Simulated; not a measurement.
# Ir3Rh: one candidate of a structure search, part 2 of 2

Where does this trial cell of Ir3Rh go when cell and atoms are let free?

DFT PBE, scalar-relativistic, plane waves, PAW.

## 4. Spin check on a coarse mesh

File input.yaml:

```yaml
crystal:
  lattice:
    - [2.7347010234, 0.0, 0.0]
    - [0.0, 2.7347010234, 0.0]
    - [0.0, 0.0, 7.6895812386]
  atoms:
    - { symbol: Ir, position: [0.5, 0.5, 0.2512240252], spin: 1.0 }
    - { symbol: Ir, position: [0.0, 0.0, 0.5], spin: 1.0 }
    - { symbol: Ir, position: [0.5, 0.5, 0.7487759748], spin: 1.0 }
    - { symbol: Rh, position: [0.0, 0.0, 0.0], spin: 1.0 }
basis:
  ecutwfc: 420
kpoints:
  mp_grid: { grid: [6, 6, 2] }
hamiltonian:
  xc: pbe
scf:
  occupations: { method: gaussian, width: 0.1 }
  lower_state_search: "off"
output:
  forces: true
  stress: true
  eigenvalues: true
  populations: true
magnetization:
  spin_polarized: true
```

Run with:

```bash
$ dft run input.yaml --threads 1 --pin off --max-ram 2560MiB --backend cpu --events-out ev --progress --plain --runs-dir out
```

Standard output, cut to the lines that bear on the results:

```text
[...]
SCF converged after 16 iterations
Magnetization: -0.0000 μB (34.0000 up, 34.0000 down)
Absolute magnetization: 0.0000 μB (∫|ρ↑−ρ↓|, with the PAW one-centre terms)
Spin contamination: 0.0000 ħ² per cell (⟨S²⟩ above its minimum at these occupations)
Per-site moments (μB) at R_I (Å): [(-1.6919259188843232e-6, 1.1220302594861937), (2.949409318562282e-6, 1.1220302594861935), (-1.6919259189388188e-6, 1.1220302594861935), (-7.952833759735929e-7, 1.1275048402863372)]
Free energy (F): -42208.822524 eV
[...]
E sigma→0 (E₀):  -42208.815490 eV
Entropy (-TS):   -0.014067 eV (-3.517 meV/atom)
Fermi energy:    24.088625 eV
[...]
--- Forces (eV/Å), atoms counted from 1 ---
  atom   1  Ir     0.00000000     0.00000000    -0.00104734
  atom   2  Ir    -0.00000000     0.00000000     0.00000000
  atom   3  Ir     0.00000000     0.00000000     0.00104734
  atom   4  Rh    -0.00000000    -0.00000000     0.00000000
[...]
--- Stress (GPa, compression-positive) ---
       -0.058682       0.000000       0.000000
        0.000000      -0.058682       0.000000
        0.000000       0.000000      -0.052161
  P = ⅓ Tr σ = -0.0565 GPa (-0.565 kbar)
--- Band table (eV; the first three rows and the last of 40) ---
[...]
--- Löwdin populations: 4 sites ---
  site symbol       q [e]    m [muB]
     0     Ir     16.7670    -0.0000
     1     Ir     16.7676     0.0000
     2     Ir     16.7670    -0.0000
     3     Rh     16.9761    -0.0000
  spilling = 0.010622 (of n_electrons = 68.000000)
```

Run time: 9.1 s. Hardware: 1 thread of Arm Neoverse V2, shared host; peak memory 0.37 GiB.

Per atom:

| atom | Löwdin electrons |
| --- | --- |
| Ir1 | 16.77 |
| Ir2 | 16.77 |
| Ir3 | 16.77 |
| Rh4 | 16.98 |

The Löwdin counts miss 0.72 of the 68 electrons, which the atomic orbitals do not span, so they are no charges.

The same cell is solved with trial moments on Ir and Rh. The largest site moment that stays is 0.00 μB and the cell's total 0.00 μB. The workflow keeps spin only above 0.25 μB on a site, so the next run goes without spin.

## 5. Relaxation on the finer mesh

The end of the coarse run is made exact in the group found at a tolerance of 0.06 Å and reduced to its primitive cell.

File input.yaml:

```yaml
crystal:
  lattice:
    - [2.7347010234, 0.0, 0.0]
    - [0.0, 2.7347010234, 0.0]
    - [0.0, 0.0, 7.6895812386]
  atoms:
    - { symbol: Ir, position: [0.5, 0.5, 0.2512240252] }
    - { symbol: Ir, position: [0.0, 0.0, 0.5] }
    - { symbol: Ir, position: [0.5, 0.5, 0.7487759748] }
    - { symbol: Rh, position: [0.0, 0.0, 0.0] }
basis:
  ecutwfc: 420
kpoints:
  mp_grid: { grid: [16, 16, 6] }
hamiltonian:
  xc: pbe
scf:
  occupations: { method: gaussian, width: 0.1 }
output:
  forces: true
  stress: true
  eigenvalues: true
relax:
  adjacent_minimum: "off"
  f_tol: 0.01
  max_steps: 80
  cell: { stress_tol: 0.05 }
```

Run with:

```bash
$ dft run input.yaml --threads 1 --pin off --max-ram 2560MiB --backend cpu --events-out ev --progress --plain --runs-dir out
```

Standard output, cut to the lines that bear on the results:

```text
Warning: RAYON_NUM_THREADS=1 ignored (pool sized by the plan → 1); use --threads N
[...]
[... 4 set-up lines as earlier in the session ...]
[...]
Crystal: 4 atoms, lattice volume = 57.507 Å³
Basis set: ecut = 420 eV, 1149 PW (Γ), exchange–correlation on 40×40×108 points (8 copies of the dense FFT grid, shifted against one another)
Bands: 41, of which v1, the nominal top of the filled ones, is band 34 counted from 1 (33 counted from 0)
[... 1 set-up line as earlier in the session ...]
Space group: P4/mmm (ITA 123), of the structure as read, at distance tolerance 3.9e-5 Å
k-points: 180 of 1536
[...]
  atom   3  Ir     0.00000000     0.00000000    -0.00065483
  atom   4  Rh    -0.00000000     0.00000000     0.00000000
[...]
--- Stress (GPa, compression-positive) ---
       -0.039617       0.000000       0.000000
        0.000000      -0.039617       0.000000
        0.000000       0.000000      -0.045209
  P = ⅓ Tr σ = -0.0415 GPa (-0.415 kbar)
--- Band table (eV; the first three rows and the last of 180) ---
[...]
--- Relaxed structure (3 steps of the walk, 2 accepted, 1 SCFs on fresh bases) ---
  F+E_penalty+E_count = -42208.86357541 eV   max|allowed force component| = 6.548e-4 eV/Å   (the final SCF, on the basis selected at the relaxed cell)
  cell:  # Å, volume = 57.5386 Å³
    - [2.7296279777967003, 0.0, 0.0]
    - [0.0, 2.7296279777967003, 0.0]
    - [0.0, 0.0, 7.722402194493879]
  atoms:
    - { symbol: Ir, position: [0.5, 0.5, 0.25097851216310296] }
    - { symbol: Ir, position: [4.470375790239955e-37, -5.158125911815333e-38, 0.49999999999999994] }
    - { symbol: Ir, position: [0.5, 0.5, 0.749021487836897] }
    - { symbol: Rh, position: [-2.407125425513822e-37, 1.7193753039384444e-38, -7.049812849645498e-21] }
```

Run time: 82 s. Hardware: 1 thread of Arm Neoverse V2, shared host; peak memory 0.56 GiB.

The steps of the relaxation:

| step | E - E(step 1) (eV/cell) | largest force component (eV/Å) | pressure (GPa) | volume (Å³) |
| --- | --- | --- | --- | --- |
| 1 | 0.0000 | 0.0519 | 0.17 | 57.51 |
| 2 | 0.0016 | 0.0978 | -0.28 | 57.58 |
| 3 | -0.0016 | 0.0007 | -0.04 | 57.54 |
| 4 | -0.0016 | 0.0007 | -0.04 | 57.54 |

Step 1 is the start. Step 4 repeats the geometry before it on a plane-wave basis chosen anew for that cell, so its energy need not be comparable with the rows above. Step 2 was tried and not accepted.

|  | before | after | change |
| --- | --- | --- | --- |
| a (Å) | 2.735 | 2.730 | -0.2 % |
| b (Å) | 2.735 | 2.730 | -0.2 % |
| c (Å) | 7.690 | 7.722 | +0.4 % |
| volume (Å³/atom) | 14.38 | 14.38 | +0.1 % |
| shortest distance (Å) | 2.720 | 2.725 | +0.2 % |
| space group (0.01 Å) | P4/mmm | P4/mmm | same |

The run keeps the 16 symmetry operations of the start, so it could not have lowered the symmetry.

## 6. What came out

What follows sums up all 2 parts. Changes of volume or cell count from the first structure of part 1.

| quantity | value |
| --- | --- |
| symmetry at the end (tolerance 0.05 Å) | space group P4/mmm (No. 123) |
| conventional cell | a = 2.730 Å, b = 2.730 Å, c = 7.722 Å, α = 90.00°, β = 90.00°, γ = 90.00° |
| volume | 14.38 Å³/atom |
| energy over the elements | -0.01 eV/atom |
| gap on the mesh | none (metal) |

In words: The space group P4/mmm (No. 123) is kept, and the volume per atom grows by 2.4 % from the first guess. The formation energy of this structure is too near zero to say whether it is bound against the elements. No finished test with a distortion of lower symmetry is shown, so the end may be a saddle point. Spin-orbit coupling is left out for Ir. Other magnetic orders were not searched.
